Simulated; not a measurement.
# Co2Ge: properties of a relaxed candidate, part 3 of 3

The task, for Co2Ge: see whether it has a gap, which orbitals make up the states near it and how charge is shared, tighten the relaxation and test it by its phonons.

DFT PBE, scalar-relativistic, plane waves, PAW.

### Step 6. Phonon dispersion

File input.yaml:

```yaml
crystal:
  lattice:
    - [5.0394709061, 0.0, 0.0]
    - [0.0, 3.8282757371, 0.0]
    - [0.0, 0.0, 7.2255392684]
  atoms:
    - { symbol: Co, position: [0.8260503039, 0.25, 0.9371275523], spin: 0.55 }
    - { symbol: Co, position: [0.3260503039, 0.25, 0.5628724477], spin: 0.55 }
    - { symbol: Co, position: [0.1739496961, 0.75, 0.0628724477], spin: 0.55 }
    - { symbol: Co, position: [0.6739496961, 0.75, 0.4371275523], spin: 0.55 }
    - { symbol: Co, position: [0.4618974751, 0.25, 0.2207635285], spin: 0.85 }
    - { symbol: Co, position: [0.9618974751, 0.25, 0.2792364715], spin: 0.85 }
    - { symbol: Co, position: [0.5381025249, 0.75, 0.7792364715], spin: 0.85 }
    - { symbol: Co, position: [0.0381025249, 0.75, 0.7207635285], spin: 0.85 }
    - { symbol: Ge, position: [0.7965060922, 0.25, 0.606455903] }
    - { symbol: Ge, position: [0.2965060922, 0.25, 0.893544097] }
    - { symbol: Ge, position: [0.2034939078, 0.75, 0.393544097] }
    - { symbol: Ge, position: [0.7034939078, 0.75, 0.106455903] }
basis:
  ecutwfc: 420
kpoints:
  mp_grid: { grid: [8, 10, 6] }
hamiltonian:
  xc: pbe
scf:
  occupations: { method: gaussian, width: 0.2 }
output:
  eigenvalues: true
  populations: true
magnetization:
  spin_polarized: true
phonons:
  method: dfpt
  qmesh: [1, 2, 1]
  temperatures: { t_max: 1000, t_step: 100 }
  qpath:
    path:
      - [[0.0, 0.0, 0.0], [0.5, 0.0, 0.0], [0.5, 0.5, 0.0], [0.0, 0.5, 0.0], [0.0, 0.0, 0.0], [0.0, 0.0, 0.5], [0.5, 0.0, 0.5], [0.5, 0.5, 0.5], [0.0, 0.5, 0.5], [0.0, 0.0, 0.5]]
      - [[0.5, 0.0, 0.0], [0.5, 0.0, 0.5]]
      - [[0.0, 0.5, 0.0], [0.0, 0.5, 0.5]]
      - [[0.5, 0.5, 0.0], [0.5, 0.5, 0.5]]
    npoints: 8
```

Run with:

```console
$ dft run input.yaml --threads 4 --pin off --max-ram 8192MiB --backend cpu --events-out ev --progress --plain --runs-dir out
```

Log:

```text
Warning: RAYON_NUM_THREADS=4 ignored (pool sized by the plan → 4); use --threads N
Engine: dft, x86_64-unknown-linux-gnu
Pseudopotentials: kind: paw
Pseudopotential: Co, paw, valence charge 17, recommended cutoff 420 eV (normal), Co.paw
Pseudopotential: Ge, paw, valence charge 14, recommended cutoff 420 eV (normal), Ge.paw
Functional definition: PBE
  parameter kappa = 0.804
  parameter beta = 0.06672455060314922
  exchange = pbe_x(kappa = kappa, mu = beta*pi^2/3)
  correlation = pbe_c(beta = beta)
Crystal: 12 atoms, lattice volume = 139.399 Å³
Basis set: ecut = 420 eV, 2717 PW (Γ), exchange–correlation on 72×60×100 points (8 copies of the dense FFT grid, shifted against one another)
Bands: 119, of which v1, the nominal top of the filled ones, is band 96 counted from 1 (95 counted from 0)
Symmetry: 8 space group operations
Space group: Pnma (ITA 62), of the structure as read, at distance tolerance 5.2e-5 Å
Magnetic group: BNS 62.441 (UNI 539), of the structure as read, at distance tolerance 5.2e-5 Å
k-points: 120 of 480
Non-local potential: Co, projectors of the file, l = 0: 3, l = 1: 2, l = 2: 3, l = 3: 1
Non-local potential: Ge, projectors of the file, l = 0: 2, l = 1: 2, l = 2: 3, l = 3: 1
PAW form: soft (Blöchl's): semilocal exchange-correlation on the pseudo side does not see the compensation charge
PAW one-centre angular grid: Co, 590 points (default); XC on 64 Gauss nodes
PAW one-centre angular grid: Ge, 590 points (default); XC on 64 Gauss nodes
Initial density: superposition of atomic densities (chi_scale 0.1, normalization cell)
Starting moments: Σ|m| = 5.6 μB on 8 of 12 sites
Initial wavefunctions: pseudopotential atomic-orbital guess
Functional: x = pbe(κ = 0.804, μ = 0.2195149727645171), c = pbe(β = 0.06672455060314922)
SCF 1 converged in 16 iterations: F = -58190.813701 eV  dr2 = 2.69e-9
a single point of the input's cell can leave the moments in the input for a lower state (scf.lower_state_search): this run first made a single point of its cell. This run's own SCFs start from the density of the state that the single point found, with the moments in the input. The single point stayed on the moments in the input.
Initial density: read from a saved state, or passed on in memory by an earlier SCF of this step, an earlier step, the calling program or the single point that the run made first
Stability of the state it starts from, as read at its close in the collinear treatment: not read negative (Ritz values of 1 − χ₀K, real part plus size of imaginary part, from 0.57 to 0.93, by its mixing steps under the symmetry group of the SCF that read it); its run was given moments
Starting moments: Σ|m| = 5.6 μB on 8 of 12 sites; this step starts from the density that it was given
iter 1 solved again at ethr=5.46e-8 eV; its pass at ethr=3.10e-3 eV (dr2=1.05e-4 eV) is discarded
SCF iter   1: F=—  HF=-58190.813750 eV  |F-HF|=—  |Δ(HF+E_count)|=         —  Δρ=8.02e-7 (↑8.02e-7 ↓5.09e-7)  dr2=5.28e-10  dr2_m=3.30e-10  M=4.680 μB ∫|m|=5.581 μB  β_m=0.65  ethr=5.46e-8  ⟨swp⟩=3.7  Hψ=172401  notcnv=0
eigensolver tolerance schedule: the retry pair's looser diagonalisation over-reported the residual by 198512.72 of it (diagonalisation noise at an unbounded share of the residual, at the tolerance the schedule requests for it); recorded, not acted on — ethr = c·dr2/N_el stays at c = 1.0e-1
preconditioner: auto → Kerker (q_TF=auto, 2.410 Å⁻¹)  [metal: Δε(μ)=0.002 eV  Ē_g=14.150 eV  σ=0.200 eV  W_gap=0.01  n_scr=36 (ndim 8)  ℏωp=35.6 eV  f_vac=0.000  D(μ)=11.71/eV (n_scr^D=134)]
spin=Collinear: Kerker preconditioning applied to the charge; magnetization (m = ρ↑ − ρ↓) channel mixes plain (no charge-response kernel on spin).
SCF iter   2: F=—  HF=-58190.813701 eV  |F-HF|=—  |Δ(HF+E_count)|=   4.92e-5  Δρ=2.74e-7 (↑2.74e-7 ↓2.63e-7)  dr2=1.28e-10  dr2_m=6.38e-12  M=4.680 μB ∫|m|=5.581 μB  β_m=0.39  ethr=1.00e-12  ⟨swp⟩=3.9  Hψ=76468  notcnv=0
SCF iter   3: F=—  HF=-58190.813701 eV  |F-HF|=—  |Δ(HF+E_count)|=  8.73e-11  Δρ=1.44e-7 (↑1.44e-7 ↓1.37e-7)  dr2=3.53e-11  dr2_m=8.03e-12  M=4.680 μB ∫|m|=5.581 μB  β_m=0.62  ethr=1.00e-12  ⟨swp⟩=1.0  Hψ=28560  notcnv=0
SCF iter   4: F=—  HF=-58190.813701 eV  |F-HF|=—  |Δ(HF+E_count)|=  7.28e-12  Δρ=7.79e-8 (↑6.92e-8 ↓7.79e-8)  dr2=9.76e-12  dr2_m=2.70e-12  M=4.680 μB ∫|m|=5.581 μB  β_m=0.81  ethr=1.00e-12  ⟨swp⟩=1.0  Hψ=28560  notcnv=0
SCF iter   5: F=—  HF=-58190.813701 eV  |F-HF|=—  |Δ(HF+E_count)|=  7.28e-12  Δρ=4.14e-8 (↑3.76e-8 ↓4.14e-8)  dr2=3.08e-12  dr2_m=6.10e-13  M=4.680 μB ∫|m|=5.581 μB  β_m=0.90  ethr=1.00e-12  ⟨swp⟩=1.0  Hψ=28560  notcnv=0
SCF iter   6: F=—  HF=-58190.813701 eV  |F-HF|=—  |Δ(HF+E_count)|=  7.28e-12  Δρ=2.78e-8 (↑1.94e-8 ↓2.78e-8)  dr2=8.86e-13  dr2_m=5.26e-13  M=4.680 μB ∫|m|=5.581 μB  β_m=0.94  ethr=1.00e-12  ⟨swp⟩=1.0  Hψ=28560  notcnv=0
SCF iter   7: F=—  HF=-58190.813701 eV  |F-HF|=—  |Δ(HF+E_count)|=  7.28e-12  Δρ=6.46e-8 (↑2.85e-8 ↓6.46e-8)  dr2=1.17e-11  dr2_m=4.92e-13  M=4.680 μB ∫|m|=5.581 μB  β_m=0.97  ethr=1.00e-12  ⟨swp⟩=1.0  Hψ=28560  notcnv=0
SCF iter   8: F=-58190.813701 eV  HF=-58190.813701 eV  |F-HF|=7.28e-12  |Δ(HF+E_count)|=  7.28e-12  Δρ=5.33e-8 (↑4.14e-8 ↓5.33e-8)  dr2=9.47e-12  dr2_m=6.89e-14  M=4.680 μB ∫|m|=5.581 μB  ethr=1.00e-12  ⟨swp⟩=3.0  Hψ=91888  notcnv=0
SCF 2 converged in 8 iterations: F = -58190.813701 eV  dr2 = 9.47e-12
phonons: the bands overlap, so this run is a metal and interpolates without the dipole-dipole term. If the crystal is really an insulator or semiconductor, its LO-TO splitting is missing
NSCF: frozen V_eff on 120 k-points
NSCF: frozen V_eff on 156 k-points
NSCF: frozen V_eff on 156 k-points
DFPT response loops at q = (0, 0, 0) (fractional): preconditioner auto → Kerker (q_TF=auto, 2.878 Å⁻¹) (partly filled bands, converged f_vac=0.000); β = 1.00, the filter's whole step (`scf.mixing.beta` (0.30) is not read by the response loops under this deck's `scf.mixing.preconditioner`; to damp them name `kerker` or `kerker_dos`, under which they read `scf.mixing.beta`, and type it under 1.00, their step now; both keys bind the ground state too); Broyden in place of MSR1
the response loops of the zone centre start from zero, take more passes and end by a threshold: the memory limit or budget leaves too little room for the subspace of the ground state's own states beside the solves, or none could be made (phonons.method)
```

Run time: 41 min. Hardware: 4 threads of Intel Xeon 6975P-C (Granite Rapids), shared host.

Time ran out before the run ended; nothing from it is used below.

### Step 7. Zone-centre modes

input.yaml, as its differences from that of step 6:

```diff
@@ -33,10 +33 @@
   method: dfpt
-  qmesh: [1, 2, 1]
-  temperatures: { t_max: 1000, t_step: 100 }
-  qpath:
-    path:
-      - [[0.0, 0.0, 0.0], [0.5, 0.0, 0.0], [0.5, 0.5, 0.0], [0.0, 0.5, 0.0], [0.0, 0.0, 0.0], [0.0, 0.0, 0.5], [0.5, 0.0, 0.5], [0.5, 0.5, 0.5], [0.0, 0.5, 0.5], [0.0, 0.0, 0.5]]
-      - [[0.5, 0.0, 0.0], [0.5, 0.0, 0.5]]
-      - [[0.0, 0.5, 0.0], [0.0, 0.5, 0.5]]
-      - [[0.5, 0.5, 0.0], [0.5, 0.5, 0.5]]
-    npoints: 8
```

Run with:

```console
$ dft run input.yaml --threads 4 --pin off --max-ram 8192MiB --backend cpu --events-out ev --progress --plain --runs-dir out
```

Log:

```text
Warning: RAYON_NUM_THREADS=4 ignored (pool sized by the plan → 4); use --threads N
zone centre: on kpoints.mp_grid the ground state, and the responses unless they are solved on pairs of k-points, stand on 156 of the mesh's 480 k-points, reduced under 2 symmetry operations, with k and −k counted as one. Each operation leaves every solved displacement unchanged or reverses it
Engine: dft, x86_64-unknown-linux-gnu
Pseudopotentials: kind: paw
Pseudopotential: Co, paw, valence charge 17, recommended cutoff 420 eV (normal), Co.paw
Pseudopotential: Ge, paw, valence charge 14, recommended cutoff 420 eV (normal), Ge.paw
Functional definition: PBE
  parameter kappa = 0.804
  parameter beta = 0.06672455060314922
  exchange = pbe_x(kappa = kappa, mu = beta*pi^2/3)
  correlation = pbe_c(beta = beta)
Crystal: 12 atoms, lattice volume = 139.399 Å³
Basis set: ecut = 420 eV, 2717 PW (Γ), exchange–correlation on 72×60×100 points (8 copies of the dense FFT grid, shifted against one another)
Bands: 119, of which v1, the nominal top of the filled ones, is band 96 counted from 1 (95 counted from 0)
Symmetry: 8 space group operations
Space group: Pnma (ITA 62), of the structure as read, at distance tolerance 5.2e-5 Å
Magnetic group: BNS 62.441 (UNI 539), of the structure as read, at distance tolerance 5.2e-5 Å
k-points: 120 of 480
Non-local potential: Co, projectors of the file, l = 0: 3, l = 1: 2, l = 2: 3, l = 3: 1
Non-local potential: Ge, projectors of the file, l = 0: 2, l = 1: 2, l = 2: 3, l = 3: 1
PAW form: soft (Blöchl's): semilocal exchange-correlation on the pseudo side does not see the compensation charge
PAW one-centre angular grid: Co, 590 points (default); XC on 64 Gauss nodes
PAW one-centre angular grid: Ge, 590 points (default); XC on 64 Gauss nodes
Initial density: superposition of atomic densities (chi_scale 0.1, normalization cell)
Starting moments: Σ|m| = 5.6 μB on 8 of 12 sites
Initial wavefunctions: pseudopotential atomic-orbital guess
Functional: x = pbe(κ = 0.804, μ = 0.2195149727645171), c = pbe(β = 0.06672455060314922)
SCF 1 converged in 16 iterations: F = -58190.813701 eV  dr2 = 2.69e-9
a single point of the input's cell can leave the moments in the input for a lower state (scf.lower_state_search): this run first made a single point of its cell. This run's own SCFs start from the density of the state that the single point found, with the moments in the input. The single point stayed on the moments in the input.
k-points: 156 of 480 (irreducible under 2 space group operations, time reversal used)
Initial density: read from a saved state, or passed on in memory by an earlier SCF of this step, an earlier step, the calling program or the single point that the run made first
Stability of the state it starts from, as read at its close in the collinear treatment: not read negative (Ritz values of 1 − χ₀K, real part plus size of imaginary part, from 0.57 to 0.93, by its mixing steps under the symmetry group of the SCF that read it); its run was given moments
Starting moments: Σ|m| = 5.6 μB on 8 of 12 sites; this step starts from the density that it was given
iter 1 solved again at ethr=5.52e-8 eV; its pass at ethr=3.10e-3 eV (dr2=1.06e-4 eV) is discarded
SCF iter   1: F=—  HF=-58190.813746 eV  |F-HF|=—  |Δ(HF+E_count)|=         —  Δρ=8.00e-7 (↑8.00e-7 ↓5.02e-7)  dr2=5.30e-10  dr2_m=3.23e-10  M=4.680 μB ∫|m|=5.581 μB  β_m=0.65  ethr=5.52e-8  ⟨swp⟩=3.8  Hψ=223989  notcnv=0
eigensolver tolerance schedule: the retry pair's looser diagonalisation over-reported the residual by 199899.91 of it (diagonalisation noise at an unbounded share of the residual, at the tolerance the schedule requests for it); recorded, not acted on — ethr = c·dr2/N_el stays at c = 1.0e-1
preconditioner: auto → Kerker (q_TF=auto, 2.410 Å⁻¹)  [metal: Δε(μ)=0.002 eV  Ē_g=14.150 eV  σ=0.200 eV  W_gap=0.01  n_scr=36 (ndim 8)  ℏωp=35.6 eV  f_vac=0.000  D(μ)=11.71/eV (n_scr^D=134)]
spin=Collinear: Kerker preconditioning applied to the charge; magnetization (m = ρ↑ − ρ↓) channel mixes plain (no charge-response kernel on spin).
SCF iter   2: F=—  HF=-58190.813701 eV  |F-HF|=—  |Δ(HF+E_count)|=   4.45e-5  Δρ=2.75e-7 (↑2.75e-7 ↓2.70e-7)  dr2=1.31e-10  dr2_m=6.85e-12  M=4.680 μB ∫|m|=5.581 μB  β_m=0.39  ethr=1.00e-12  ⟨swp⟩=3.9  Hψ=100545  notcnv=0
SCF iter   3: F=—  HF=-58190.813701 eV  |F-HF|=—  |Δ(HF+E_count)|=  8.73e-11  Δρ=1.43e-7 (↑1.43e-7 ↓1.41e-7)  dr2=3.50e-11  dr2_m=8.73e-12  M=4.680 μB ∫|m|=5.581 μB  β_m=0.62  ethr=1.00e-12  ⟨swp⟩=1.0  Hψ=37128  notcnv=0
SCF iter   4: F=—  HF=-58190.813701 eV  |F-HF|=—  |Δ(HF+E_count)|=  1.46e-11  Δρ=7.99e-8 (↑6.82e-8 ↓7.99e-8)  dr2=9.54e-12  dr2_m=2.89e-12  M=4.680 μB ∫|m|=5.581 μB  β_m=0.81  ethr=1.00e-12  ⟨swp⟩=1.0  Hψ=37128  notcnv=0
SCF iter   5: F=—  HF=-58190.813701 eV  |F-HF|=—  |Δ(HF+E_count)|=    0.00e0  Δρ=4.12e-8 (↑4.11e-8 ↓4.12e-8)  dr2=3.02e-12  dr2_m=7.61e-13  M=4.680 μB ∫|m|=5.581 μB  β_m=0.91  ethr=1.00e-12  ⟨swp⟩=1.0  Hψ=37128  notcnv=0
SCF iter   6: F=—  HF=-58190.813701 eV  |F-HF|=—  |Δ(HF+E_count)|=  1.46e-11  Δρ=2.79e-8 (↑1.67e-8 ↓2.79e-8)  dr2=8.99e-13  dr2_m=4.70e-13  M=4.680 μB ∫|m|=5.581 μB  β_m=0.93  ethr=1.00e-12  ⟨swp⟩=1.0  Hψ=37128  notcnv=0
SCF iter   7: F=-58190.813701 eV  HF=-58190.813701 eV  |F-HF|=1.46e-11  |Δ(HF+E_count)|=  1.46e-11  Δρ=4.72e-8 (↑2.00e-8 ↓4.72e-8)  dr2=6.07e-12  dr2_m=3.11e-13  M=4.680 μB ∫|m|=5.581 μB  ethr=1.00e-12  ⟨swp⟩=3.0  Hψ=126344  notcnv=0
SCF 2 converged in 7 iterations: F = -58190.813701 eV  dr2 = 6.07e-12
DFPT response loops at Γ: preconditioner auto → Kerker (q_TF=auto, 2.878 Å⁻¹) (partly filled bands, converged f_vac=0.000); β = 1.00, the filter's whole step (`scf.mixing.beta` (0.30) is not read by the response loops under this deck's `scf.mixing.preconditioner`; to damp them name `kerker` or `kerker_dos`, under which they read `scf.mixing.beta`, and type it under 1.00, their step now; both keys bind the ground state too); Broyden in place of MSR1
the response loops of the zone centre start from zero, take more passes and end by a threshold: the memory limit or budget leaves too little room for the subspace of the ground state's own states beside the solves, or none could be made (phonons.method)
```

Wall time 14 min (4 threads of Intel Xeon 6975P-C (Granite Rapids), shared host).

It was stopped at the time limit.

### Step 8. Results

The summary covers parts 1 to 3.

| quantity | value |
| --- | --- |
| gap | none (metal) |
| states at the Fermi level | 12.55 per eV per cell |

**Reading.** There is no gap at this level. Of the projected weight within 0.25 eV of the Fermi level, the largest part is Co 3d (91 %). Other magnetic orders were not searched.
